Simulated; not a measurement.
# SnSbS: one candidate of a structure search, part 2 of 3

Where does this trial cell of SnSbS go when cell and atoms are let free?

DFT PBE, scalar-relativistic, plane waves, PAW. The steps go on from the part before.

## (4) Relaxation on the finer mesh

The end of the coarse run is made exact in the group found at a tolerance of 0.06 Å and reduced to its primitive cell.

input.yaml reads:

```yaml
crystal:
  lattice:
    - [3.6422710812, 0.0, 0.0]
    - [-1.8211355406, 3.1542992838, 0.0]
    - [0.0, 0.0, 6.6699498211]
  atoms:
    - { symbol: Sn, position: [0.3333333333, 0.6666666667, 0.0456873968] }
    - { symbol: Sb, position: [0.0, 0.0, 0.6703077131] }
    - { symbol: S, position: [0.6666666667, 0.3333333333, 0.2840059001] }
basis:
  ecutwfc: 420
kpoints:
  mp_grid: { grid: [12, 12, 8] }
hamiltonian:
  xc: pbe
scf:
  occupations: { method: gaussian, width: 0.1 }
output:
  forces: true
  stress: true
  eigenvalues: true
  write_density: true
  write_potential: true
  elf: true
  volumetric_format: npy
relax:
  adjacent_minimum: "off"
  f_tol: 0.01
  max_steps: 80
  cell: { stress_tol: 0.05 }
```

Launch:

```bash
$ dft run input.yaml --threads 1 --pin off --max-ram 2560MiB --backend cpu --events-out ev --progress --plain --runs-dir out
```

The program printed:

```text
Warning: RAYON_NUM_THREADS=1 ignored (pool sized by the plan → 1); use --threads N
Engine: dft, x86_64-unknown-linux-gnu
Pseudopotentials: kind: paw
Pseudopotential: Sn, paw, valence charge 14, recommended cutoff 420 eV (normal), Sn.paw
Pseudopotential: Sb, paw, valence charge 15, recommended cutoff 420 eV (normal), Sb.paw
Pseudopotential: S, paw, valence charge 6, recommended cutoff 420 eV (normal), S.paw
Functional definition: PBE
  parameter kappa = 0.804
  parameter beta = 0.06672455060314922
  exchange = pbe_x(kappa = kappa, mu = beta*pi^2/3)
  correlation = pbe_c(beta = beta)
Crystal: 3 atoms, lattice volume = 76.630 Å³
Basis set: ecut = 420 eV, 1487 PW (Γ), exchange–correlation on 50×50×90 points (8 copies of the dense FFT grid, shifted against one another)
Bands: 22, of which v1, the nominal top of the filled ones, is band 18 counted from 1 (17 counted from 0)
Symmetry: 6 space group operations
Space group: P3m1 (ITA 156), of the structure as read, at distance tolerance 4.2e-5 Å
k-points: 131 of 1152 (time reversal used)
Non-local potential: Sn, projectors of the file, l = 0: 2, l = 1: 2, l = 2: 2, l = 3: 2
Non-local potential: Sb, projectors of the file, l = 0: 2, l = 1: 2, l = 2: 2, l = 3: 2
Non-local potential: S, projectors of the file, l = 0: 2, l = 1: 2, l = 2: 2
PAW form: soft (Blöchl's): semilocal exchange-correlation on the pseudo side does not see the compensation charge
PAW one-centre angular grid: Sn, 590 points (default); XC on 64 Gauss nodes
PAW one-centre angular grid: Sb, 590 points (default); XC on 64 Gauss nodes
PAW one-centre angular grid: S, 110 points (default); XC on 64 Gauss nodes
Initial density: superposition of atomic densities (neutral atoms: chi_scale 0, normalization atom), corrected by the library's trained network
Initial wavefunctions: pseudopotential atomic-orbital guess
Functional: x = pbe(κ = 0.804, μ = 0.2195149727645171), c = pbe(β = 0.06672455060314922)
SCF iter   1: F=—  HF=-13410.802249 eV  |F-HF|=—  |Δ(HF+E_count)|=         —  Δρ=2.01e-3  dr2=6.45e-3  ethr=1.77e-3  ⟨swp⟩=6.2  Hψ=14021  notcnv=0
preconditioner: auto → Kerker (q_TF=auto, 2.394 Å⁻¹)  [metal: Δε(μ)=0.007 eV  Ē_g=8.378 eV  σ=0.100 eV  W_gap=0.04  n_scr=22 (ndim 8)  ℏωp=16.4 eV  f_vac=0.000  D(μ)=1.26/eV (n_scr^D=2)]
SCF iter   2: F=—  HF=-13410.800502 eV  |F-HF|=—  |Δ(HF+E_count)|=   1.75e-3  Δρ=1.19e-3  dr2=2.89e-3  ethr=1.84e-5  ⟨swp⟩=2.2  Hψ=5579  notcnv=0
SCF iter   3: F=—  HF=-13410.800309 eV  |F-HF|=—  |Δ(HF+E_count)|=   1.93e-4  Δρ=4.38e-4  dr2=3.18e-4  ethr=8.25e-6  ⟨swp⟩=2.7  Hψ=4161  notcnv=0
SCF iter   4: F=—  HF=-13410.800235 eV  |F-HF|=—  |Δ(HF+E_count)|=   7.39e-5  Δρ=1.89e-4  dr2=7.06e-5  ethr=9.09e-7  ⟨swp⟩=2.6  Hψ=4478  notcnv=0
SCF iter   5: F=—  HF=-13410.800245 eV  |F-HF|=—  |Δ(HF+E_count)|=   1.03e-5  Δρ=6.78e-5  dr2=7.24e-6  ethr=2.02e-7  ⟨swp⟩=2.8  Hψ=5111  notcnv=0
SCF iter   6: F=—  HF=-13410.800246 eV  |F-HF|=—  |Δ(HF+E_count)|=   5.43e-7  Δρ=2.26e-5  dr2=7.44e-7  ethr=2.07e-8  ⟨swp⟩=2.0  Hψ=3673  notcnv=0
SCF iter   7: F=-13410.800246 eV  HF=-13410.800246 eV  |F-HF|=8.93e-9  |Δ(HF+E_count)|=   2.44e-8  Δρ=7.02e-6  dr2=6.11e-8  ethr=2.86e-10  ⟨swp⟩=8.9  Hψ=20455  notcnv=0
SCF 1 converged in 7 iterations: F = -13410.800246 eV  dr2 = 6.11e-8
relax step   1: F+E_penalty+E_count = -13410.80024572 eV  Δ(F+E_penalty+E_count) = +0.000e0 eV  max|allowed force component| = 1.720e-1 eV/Å  Δτ_max = 0.0000 Å  P = -0.145 GPa  Ω = 76.630 Å³  (7 SCF iters, dr2 threshold 1.00e-7 eV, accepted)
Crystal: 3 atoms, lattice volume = 76.223 Å³
Initial density: handed on by an earlier stage of this run
Initial wavefunctions: those handed on with the density
iter 1 solved again at ethr=2.44e-6 eV; its pass at ethr=3.10e-3 eV (dr2=8.54e-4 eV) is discarded
SCF iter   1: F=—  HF=-13410.807103 eV  |F-HF|=—  |Δ(HF+E_count)|=         —  Δρ=1.27e-3  dr2=8.67e-4  ethr=2.44e-6  ⟨swp⟩=2.2  Hψ=17222  notcnv=0
preconditioner: auto → Kerker (q_TF=auto, 2.396 Å⁻¹)  [metal: Δε(μ)=0.018 eV  Ē_g=8.414 eV  σ=0.100 eV  W_gap=0.10  n_scr=22 (ndim 8)  ℏωp=16.5 eV  f_vac=0.000  D(μ)=1.36/eV (n_scr^D=2)]
SCF iter   2: F=—  HF=-13410.807017 eV  |F-HF|=—  |Δ(HF+E_count)|=   8.60e-5  Δρ=7.53e-4  dr2=3.59e-4  ethr=2.44e-6  ⟨swp⟩=1.0  Hψ=2882  notcnv=0
SCF iter   3: F=—  HF=-13410.806998 eV  |F-HF|=—  |Δ(HF+E_count)|=   1.88e-5  Δρ=1.36e-4  dr2=3.86e-5  ethr=1.02e-6  ⟨swp⟩=2.3  Hψ=4109  notcnv=0
SCF iter   4: F=—  HF=-13410.807000 eV  |F-HF|=—  |Δ(HF+E_count)|=   1.66e-6  Δρ=4.85e-5  dr2=6.62e-6  ethr=1.10e-7  ⟨swp⟩=2.5  Hψ=4520  notcnv=0
SCF iter   5: F=-13410.806999 eV  HF=-13410.806999 eV  |F-HF|=3.19e-8  |Δ(HF+E_count)|=   6.95e-7  Δρ=1.42e-5  dr2=2.88e-7  ethr=8.57e-10  ⟨swp⟩=9.1  Hψ=21600  notcnv=0
SCF 2 converged in 5 iterations: F = -13410.806999 eV  dr2 = 2.88e-7
relax step   2: F+E_penalty+E_count = -13410.80699928 eV  Δ(F+E_penalty+E_count) = -6.754e-3 eV  max|allowed force component| = 1.804e-1 eV/Å  Δτ_max = 0.0381 Å  P = +0.131 GPa  Ω = 76.223 Å³  energy of the carried Pulay correction = +8.691e-5 eV  (5 SCF iters, dr2 threshold 3.00e-7 eV, accepted)
Crystal: 3 atoms, lattice volume = 77.597 Å³
Basis set: ecut = 420 eV, 1499 PW (Γ), exchange–correlation on 50×50×90 points (8 copies of the dense FFT grid, shifted against one another)
iter 1 solved again at ethr=1.26e-5 eV; its pass at ethr=3.10e-3 eV (dr2=4.40e-3 eV) is discarded
SCF iter   1: F=—  HF=-13410.818267 eV  |F-HF|=—  |Δ(HF+E_count)|=         —  Δρ=2.17e-3  dr2=4.47e-3  ethr=1.26e-5  ⟨swp⟩=2.0  Hψ=17810  notcnv=0
preconditioner: auto → Kerker (q_TF=auto, 2.389 Å⁻¹)  [metal: Δε(μ)=0.010 eV  Ē_g=8.420 eV  σ=0.100 eV  W_gap=0.06  n_scr=22 (ndim 8)  ℏωp=16.3 eV  f_vac=0.001  D(μ)=1.40/eV (n_scr^D=2)]
SCF iter   2: F=—  HF=-13410.817821 eV  |F-HF|=—  |Δ(HF+E_count)|=   4.46e-4  Δρ=1.29e-3  dr2=1.61e-3  ethr=1.26e-5  ⟨swp⟩=1.0  Hψ=2882  notcnv=0
SCF iter   3: F=—  HF=-13410.817647 eV  |F-HF|=—  |Δ(HF+E_count)|=   1.73e-4  Δρ=1.71e-4  dr2=5.41e-5  ethr=4.61e-6  ⟨swp⟩=2.3  Hψ=3433  notcnv=0
SCF iter   4: F=—  HF=-13410.817652 eV  |F-HF|=—  |Δ(HF+E_count)|=   4.22e-6  Δρ=7.06e-5  dr2=9.45e-6  ethr=1.54e-7  ⟨swp⟩=2.3  Hψ=4104  notcnv=0
SCF iter   5: F=—  HF=-13410.817651 eV  |F-HF|=—  |Δ(HF+E_count)|=   6.45e-7  Δρ=2.10e-5  dr2=1.03e-6  ethr=2.70e-8  ⟨swp⟩=2.0  Hψ=3170  notcnv=0
SCF iter   6: F=-13410.817651 eV  HF=-13410.817651 eV  |F-HF|=3.06e-8  |Δ(HF+E_count)|=   7.26e-9  Δρ=7.30e-6  dr2=1.06e-7  ethr=8.57e-10  ⟨swp⟩=11.4  Hψ=21971  notcnv=0
SCF 3 converged in 6 iterations: F = -13410.817651 eV  dr2 = 1.06e-7
relax step   3: F+E_penalty+E_count = -13410.81765105 eV  Δ(F+E_penalty+E_count) = -1.065e-2 eV  max|allowed force component| = 1.672e-1 eV/Å  Δτ_max = 0.0711 Å  P = +0.022 GPa  Ω = 77.597 Å³  energy of the carried Pulay correction = -2.048e-4 eV  (6 SCF iters, dr2 threshold 3.00e-7 eV, accepted)
Crystal: 3 atoms, lattice volume = 79.160 Å³
iter 1 solved again at ethr=2.34e-5 eV; its pass at ethr=3.10e-3 eV (dr2=8.19e-3 eV) is discarded
SCF iter   1: F=—  HF=-13410.823087 eV  |F-HF|=—  |Δ(HF+E_count)|=         —  Δρ=2.22e-3  dr2=8.24e-3  ethr=2.34e-5  ⟨swp⟩=1.9  Hψ=17428  notcnv=0
preconditioner: auto → Kerker (q_TF=auto, 2.381 Å⁻¹)  [metal: Δε(μ)=0.031 eV  Ē_g=8.452 eV  σ=0.100 eV  W_gap=0.17  n_scr=22 (ndim 8)  ℏωp=16.2 eV  f_vac=0.005  D(μ)=1.51/eV (n_scr^D=4)]
SCF iter   2: F=—  HF=-13410.822184 eV  |F-HF|=—  |Δ(HF+E_count)|=   9.03e-4  Δρ=1.31e-3  dr2=3.35e-3  ethr=2.34e-5  ⟨swp⟩=1.0  Hψ=2882  notcnv=0
SCF iter   3: F=—  HF=-13410.821570 eV  |F-HF|=—  |Δ(HF+E_count)|=   6.14e-4  Δρ=2.56e-4  dr2=2.14e-4  ethr=9.57e-6  ⟨swp⟩=1.8  Hψ=3171  notcnv=0
SCF iter   4: F=—  HF=-13410.821548 eV  |F-HF|=—  |Δ(HF+E_count)|=   2.14e-5  Δρ=1.22e-4  dr2=2.60e-5  ethr=6.10e-7  ⟨swp⟩=2.1  Hψ=3394  notcnv=0
SCF iter   5: F=—  HF=-13410.821549 eV  |F-HF|=—  |Δ(HF+E_count)|=   5.98e-7  Δρ=3.00e-5  dr2=1.45e-6  ethr=7.41e-8  ⟨swp⟩=2.2  Hψ=3910  notcnv=0
SCF iter   6: F=-13410.821549 eV  HF=-13410.821549 eV  |F-HF|=2.38e-8  |Δ(HF+E_count)|=   6.85e-7  Δρ=9.78e-6  dr2=1.12e-7  ethr=8.57e-10  ⟨swp⟩=11.7  Hψ=22425  notcnv=0
SCF 4 converged in 6 iterations: F = -13410.821549 eV  dr2 = 1.12e-7
relax step   4: F+E_penalty+E_count = -13410.82154945 eV  Δ(F+E_penalty+E_count) = -3.898e-3 eV  max|allowed force component| = 8.539e-2 eV/Å  Δτ_max = 0.0666 Å  P = +0.313 GPa  Ω = 79.160 Å³  energy of the carried Pulay correction = -5.305e-4 eV  (6 SCF iters, dr2 threshold 3.00e-7 eV, accepted)
Crystal: 3 atoms, lattice volume = 79.585 Å³
Basis set: ecut = 420 eV, 1511 PW (Γ), exchange–correlation on 50×50×90 points (8 copies of the dense FFT grid, shifted against one another)
iter 1 solved again at ethr=2.99e-6 eV; its pass at ethr=3.10e-3 eV (dr2=1.05e-3 eV) is discarded
SCF iter   1: F=—  HF=-13410.822421 eV  |F-HF|=—  |Δ(HF+E_count)|=         —  Δρ=6.47e-4  dr2=1.03e-3  ethr=2.99e-6  ⟨swp⟩=2.0  Hψ=16016  notcnv=0
preconditioner: auto → Kerker (q_TF=auto, 2.379 Å⁻¹)  [metal: Δε(μ)=0.015 eV  Ē_g=8.408 eV  σ=0.100 eV  W_gap=0.09  n_scr=22 (ndim 8)  ℏωp=16.1 eV  f_vac=0.004  D(μ)=1.54/eV (n_scr^D=4)]
SCF iter   2: F=—  HF=-13410.822316 eV  |F-HF|=—  |Δ(HF+E_count)|=   1.05e-4  Δρ=3.97e-4  dr2=4.60e-4  ethr=2.94e-6  ⟨swp⟩=1.0  Hψ=2882  notcnv=0
SCF iter   3: F=—  HF=-13410.822224 eV  |F-HF|=—  |Δ(HF+E_count)|=   9.16e-5  Δρ=1.06e-4  dr2=4.44e-5  ethr=1.31e-6  ⟨swp⟩=1.5  Hψ=2967  notcnv=0
SCF iter   4: F=—  HF=-13410.822213 eV  |F-HF|=—  |Δ(HF+E_count)|=   1.10e-5  Δρ=5.08e-5  dr2=4.69e-6  ethr=1.27e-7  ⟨swp⟩=2.6  Hψ=4042  notcnv=0
SCF iter   5: F=—  HF=-13410.822213 eV  |F-HF|=—  |Δ(HF+E_count)|=   1.02e-7  Δρ=1.52e-5  dr2=3.17e-7  ethr=1.34e-8  ⟨swp⟩=2.2  Hψ=3969  notcnv=0
SCF iter   6: F=-13410.822213 eV  HF=-13410.822213 eV  |F-HF|=1.70e-8  |Δ(HF+E_count)|=   1.68e-7  Δρ=5.72e-6  dr2=5.39e-8  ethr=8.57e-10  ⟨swp⟩=10.3  Hψ=20873  notcnv=0
SCF 5 converged in 6 iterations: F = -13410.822213 eV  dr2 = 5.39e-8
relax step   5: F+E_penalty+E_count = -13410.82221338 eV  Δ(F+E_penalty+E_count) = -6.639e-4 eV  max|allowed force component| = 1.794e-2 eV/Å  Δτ_max = 0.0115 Å  P = -0.181 GPa  Ω = 79.585 Å³  energy of the carried Pulay correction = -6.182e-4 eV  (6 SCF iters, dr2 threshold 3.00e-7 eV, accepted)
Crystal: 3 atoms, lattice volume = 79.354 Å³
iter 1 solved again at ethr=1.97e-7 eV; its pass at ethr=3.10e-3 eV (dr2=6.88e-5 eV) is discarded
SCF iter   1: F=—  HF=-13410.822433 eV  |F-HF|=—  |Δ(HF+E_count)|=         —  Δρ=1.43e-4  dr2=5.24e-5  ethr=1.97e-7  ⟨swp⟩=2.2  Hψ=15670  notcnv=0
preconditioner: auto → Kerker (q_TF=auto, 2.380 Å⁻¹)  [metal: Δε(μ)=0.014 eV  Ē_g=8.421 eV  σ=0.100 eV  W_gap=0.08  n_scr=22 (ndim 8)  ℏωp=16.1 eV  f_vac=0.004  D(μ)=1.52/eV (n_scr^D=4)]
SCF iter   2: F=—  HF=-13410.822426 eV  |F-HF|=—  |Δ(HF+E_count)|=   7.22e-6  Δρ=8.51e-5  dr2=2.37e-5  ethr=1.50e-7  ⟨swp⟩=1.0  Hψ=2882  notcnv=0
SCF iter   3: F=—  HF=-13410.822422 eV  |F-HF|=—  |Δ(HF+E_count)|=   4.27e-6  Δρ=2.30e-5  dr2=2.48e-6  ethr=6.76e-8  ⟨swp⟩=2.0  Hψ=3197  notcnv=0
SCF iter   4: F=—  HF=-13410.822421 eV  |F-HF|=—  |Δ(HF+E_count)|=   4.29e-7  Δρ=1.14e-5  dr2=2.24e-7  ethr=7.08e-9  ⟨swp⟩=2.1  Hψ=3354  notcnv=0
SCF iter   5: F=-13410.822421 eV  HF=-13410.822421 eV  |F-HF|=1.15e-8  |Δ(HF+E_count)|=   6.43e-9  Δρ=3.93e-6  dr2=1.64e-8  ethr=2.65e-10  ⟨swp⟩=10.3  Hψ=19715  notcnv=0
SCF 6 converged in 5 iterations: F = -13410.822421 eV  dr2 = 1.64e-8
relax step   6: F+E_penalty+E_count = -13410.82242134 eV  Δ(F+E_penalty+E_count) = -2.080e-4 eV  max|allowed force component| = 4.337e-3 eV/Å  Δτ_max = 0.0024 Å  P = -0.004 GPa  Ω = 79.354 Å³  energy of the carried Pulay correction = -5.706e-4 eV  (5 SCF iters, dr2 threshold 9.27e-8 eV, accepted)
Basis set: ecut = 420 eV, 1499 PW (Γ), exchange–correlation on 50×50×96 points (8 copies of the dense FFT grid, shifted against one another)
Initial wavefunctions: pseudopotential atomic-orbital guess (no wavefunctions were taken with the density)
iter 1 solved again at ethr=2.20e-7 eV; its pass at ethr=3.10e-3 eV (dr2=7.71e-5 eV) is discarded
SCF iter   1: F=—  HF=-13410.823033 eV  |F-HF|=—  |Δ(HF+E_count)|=         —  Δρ=3.85e-5  dr2=1.88e-7  ethr=2.20e-7  ⟨swp⟩=3.4  Hψ=22010  notcnv=0
preconditioner: auto → Kerker (q_TF=auto, 2.380 Å⁻¹)  [metal: Δε(μ)=0.015 eV  Ē_g=8.422 eV  σ=0.100 eV  W_gap=0.08  n_scr=22 (ndim 8)  ℏωp=16.1 eV  f_vac=0.004  D(μ)=1.52/eV (n_scr^D=4)]
SCF iter   2: F=—  HF=-13410.823032 eV  |F-HF|=—  |Δ(HF+E_count)|=   1.22e-6  Δρ=1.93e-5  dr2=5.68e-8  ethr=5.36e-10  ⟨swp⟩=2.2  Hψ=5161  notcnv=0
SCF iter   3: F=—  HF=-13410.823032 eV  |F-HF|=—  |Δ(HF+E_count)|=   1.99e-7  Δρ=5.33e-6  dr2=1.03e-8  ethr=1.62e-10  ⟨swp⟩=2.0  Hψ=3782  notcnv=0
SCF iter   4: F=—  HF=-13410.823032 eV  |F-HF|=—  |Δ(HF+E_count)|=   1.49e-8  Δρ=9.68e-7  dr2=2.06e-9  ethr=2.93e-11  ⟨swp⟩=2.0  Hψ=3829  notcnv=0
SCF iter   5: F=—  HF=-13410.823032 eV  |F-HF|=—  |Δ(HF+E_count)|=  5.98e-10  Δρ=3.03e-7  dr2=2.53e-10  ethr=5.88e-12  ⟨swp⟩=2.0  Hψ=3568  notcnv=0
SCF iter   6: F=-13410.823032 eV  HF=-13410.823032 eV  |F-HF|=1.82e-11  |Δ(HF+E_count)|=  1.46e-11  Δρ=1.03e-7  dr2=2.56e-11  ethr=1.00e-12  ⟨swp⟩=5.0  Hψ=14142  notcnv=0
SCF 7 converged in 6 iterations: F = -13410.823032 eV  dr2 = 2.56e-11
relax step   7: F+E_penalty+E_count = -13410.82303236 eV  Δ(F+E_penalty+E_count) = -6.110e-4 eV  max|allowed force component| = 4.632e-3 eV/Å  Δτ_max = 0.0000 Å  P = -0.004 GPa  Ω = 79.354 Å³  stress off target by 7.37e-3 GPa  SCF on the basis re-selected at this cell (its energy is not comparable with the rows above)  (6 SCF iters)
basis re-selected at this cell: Δ(F+E_penalty+E_count) = -6.110e-4 eV, ΔP = -0.000 GPa vs the last step (what re-selecting the basis moved, of the pressure what is left beyond the Pulay correction that the steps carried, after the strain that the cell walked since its last selection, with what the two solves' SCF thresholds leave and, on support functions, any second-order correction that the steps lacked; it is no measure of the basis error at this ecutwfc). The dense FFT grid was sized anew with the basis: this SCF ran on 25×25×48 points, the steps before it on 25×25×45, so part of this shift can come from that change (see relax.cell in the input reference). This SCF's stress stands 7.37e-3 GPa from its target on what of the cell is left free (relax.cell.stress_tol is 5.00e-2 GPa) and its largest allowed force component is 4.63e-3 eV/Å (relax.f_tol is 1.00e-2 eV/Å): within both
SCF converged after 6 iterations
Free energy (F): -13410.823032 eV
Harris-Foulkes:  -13410.823032 eV  (|F-HF|=1.82e-11)
Internal energy: -13410.815420 eV  (E = F + TS)
E sigma→0 (E₀):  -13410.819226 eV
Entropy (-TS):   -0.007612 eV (-2.537 meV/atom)
Fermi energy:    8.963947 eV
--- Per-component energies (eV) ---
  E_band       = -281.166146
  E_kinetic    = 497.820250
  E_local      = -2876.014670  (includes V_loc(G=0)·N_el)
  E_nonlocal   = 358.068866
  E_hartree    = 1435.584303
  E_xc         = -616.794815
  E_vxc        = -277.986842  (∫ρ·V_xc dr)
  E_paw        = -9311.885044  (= ΣΔE_a)
  E_vpaw       = -854.222308  (= ΣTr[D̂ρ^β])
  E_aug_tail   = -0.000000  (compensation charges beyond the density's cutoff)
  E_ewald      = -2897.594309
  E_smearing   = -0.007612  (= −TS)
  E_closure    = -0.000000  (closes the sum)
  Σ components = -13410.823032   (vs F -13410.823032, Δ=0.00e0)
--- Forces (eV/Å), atoms counted from 1 ---
  atom   1  Sn    -0.00000000    -0.00000000     0.00463173
  atom   2  Sb     0.00000000     0.00000000    -0.00090296
  atom   3  S      0.00000000     0.00000000    -0.00372930
  max |Σ_I F_I| component: 5.27e-7 eV/Å
--- Stress (GPa, compression-positive) ---
       -0.007374      -0.000000       0.000000
       -0.000000      -0.007374       0.000000
        0.000000       0.000000       0.002083
  P = ⅓ Tr σ = -0.0042 GPa (-0.042 kbar)
--- Band table (eV; the first three rows and the last of 131) ---
  k-point 0: bands = ["-20.2429", "-20.2429", "-20.1975", "-20.1957", "-20.1957", "-12.9214", "-12.9214", "-12.8746", "-12.8496", "-12.8496", "-5.3663", "-1.7671", "1.2401", "7.2018", "7.2018", "7.3867", "8.7950", "11.5189", "11.5189", "12.7375", "13.5688", "13.5688"]
  k-point 1: bands = ["-20.2429", "-20.2429", "-20.1975", "-20.1957", "-20.1957", "-12.9214", "-12.9214", "-12.8746", "-12.8496", "-12.8496", "-5.3595", "-1.8289", "1.3893", "6.8799", "7.2014", "7.2014", "9.2659", "11.5396", "11.5396", "12.7285", "13.5187", "13.5187"]
  k-point 2: bands = ["-20.2429", "-20.2429", "-20.1975", "-20.1957", "-20.1957", "-12.9214", "-12.9214", "-12.8746", "-12.8496", "-12.8496", "-5.3428", "-1.9653", "1.7718", "6.0464", "7.2005", "7.2005", "9.9864", "11.5932", "11.5932", "12.6963", "13.3974", "13.3974"]
  k-point 130: bands = ["-20.2275", "-20.2266", "-20.2042", "-20.2042", "-20.1797", "-12.9304", "-12.8932", "-12.8685", "-12.8657", "-12.8274", "-3.7111", "0.7742", "1.4218", "3.8796", "4.5267", "4.8689", "7.3511", "8.5704", "9.1417", "10.9381", "11.1469", "12.6187"]
--- Relaxed structure (6 steps of the walk, 6 accepted, 1 SCFs on fresh bases) ---
  F+E_penalty+E_count = -13410.82303236 eV   max|allowed force component| = 4.632e-3 eV/Å   (the final SCF, on the basis selected at the relaxed cell)
  cell:  # Å, volume = 79.3540 Å³
    - [3.6434292035071065, -1.4092851812757337e-32, 1.644045039742767e-17]
    - [-1.8217146017535533, 3.155302247127258, -8.220225198713831e-18]
    - [3.0106759420773274e-17, -1.1290865752451334e-32, 6.90267567072907]
  atoms:
    - { symbol: Sn, position: [0.3333333333333333, 0.6666666666666666, 0.04058901433791197] }
    - { symbol: Sb, position: [5.760357990554253e-18, -2.2251993405547014e-33, 0.694844606455215] }
    - { symbol: S, position: [0.6666666666666666, 0.3333333333333333, 0.26456738920687317] }
```

Wall time 6.3 min (1 thread of AMD EPYC (Zen 3), shared host); peak memory 0.57 GiB.

Relaxation path:

| step | energy from step 1 (eV/cell) | largest force component (eV/Å) | pressure (GPa) | volume (Å³) |
| --- | --- | --- | --- | --- |
| 1 | 0.0000 | 0.1720 | -0.14 | 76.63 |
| 2 | -0.0068 | 0.1804 | 0.13 | 76.22 |
| 3 | -0.0174 | 0.1672 | 0.02 | 77.60 |
| 4 | -0.0213 | 0.0854 | 0.31 | 79.16 |
| 5 | -0.0220 | 0.0179 | -0.18 | 79.59 |
| 6 | -0.0222 | 0.0043 | 0.00 | 79.35 |
| 7 | -0.0228 | 0.0046 | 0.00 | 79.35 |

Step 1 is the start. Step 7 repeats the geometry before it on a plane-wave basis chosen anew for that cell, so its energy need not be comparable with the rows above.

|  | before | after | change |
| --- | --- | --- | --- |
| a (Å) | 3.642 | 3.643 | 0.0 % |
| b (Å) | 3.642 | 3.643 | 0.0 % |
| c (Å) | 6.670 | 6.903 | +3.5 % |
| volume (Å³/atom) | 25.54 | 26.45 | +3.6 % |
| shortest distance (Å) | 2.636 | 2.611 | -1.0 % |
| space group (0.01 Å) | P3m1 | P3m1 | same |

Forces and stress were held to the start's 6 operations: a distortion of lower symmetry was not tested.

Density in a lattice plane of the grid's cell (edges 3.64 and 6.90 Å, at 0.333 of the third edge), which holds S.

Ten even steps from '0' (0.03 e/Å³) to '9' (1.10 e/Å³):
```
112110000000
111110000000
111110000000
112110000000
123211000001
233321000001
223211000001
112110000000
000000000000
000000000000
000000011100
000001245421
100013699963
100015985895
200025961695
210124898984
111123567653
122212223221
123221111111
123211000001
```
Columns run along the first of these edges and rows up along the second, over one cell in 12 and 20 even steps from the bottom left corner. Atoms in the plane (fractional): S at (0.67, 0.26).

ELF in the same plane.

Values, 12 rows by 6 columns:
```
0.36 0.42 0.35 0.13 0.05 0.13
0.38 0.45 0.38 0.18 0.10 0.18
0.42 0.39 0.43 0.31 0.20 0.32
0.46 0.42 0.47 0.36 0.21 0.36
0.50 0.54 0.50 0.21 0.10 0.21
0.14 0.28 0.14 0.10 0.15 0.10
0.18 0.04 0.18 0.70 0.84 0.70
0.59 0.05 0.58 0.87 0.69 0.87
0.65 0.10 0.64 0.76 0.03 0.78
0.46 0.19 0.46 0.80 0.71 0.80
0.26 0.27 0.27 0.42 0.48 0.42
0.30 0.32 0.29 0.16 0.08 0.15
```
Columns run along the first of these edges and rows up along the second, over one cell in 6 and 12 even steps from the bottom left corner. Atoms in the plane (fractional): S at (0.67, 0.26).

Both are smooth fields of the valence electrons: close to the nuclei they are not physical.

Maxima of ELF outside the ion cores: 0.90 beside S, off the lines to its neighbours, 0.8 Å from S; 0.87 in the shell around S, 0.8 Å from S; 0.59 beside Sb, off the lines to its neighbours, 1.3 Å from Sb.

(Continued in part 3 of 3.)
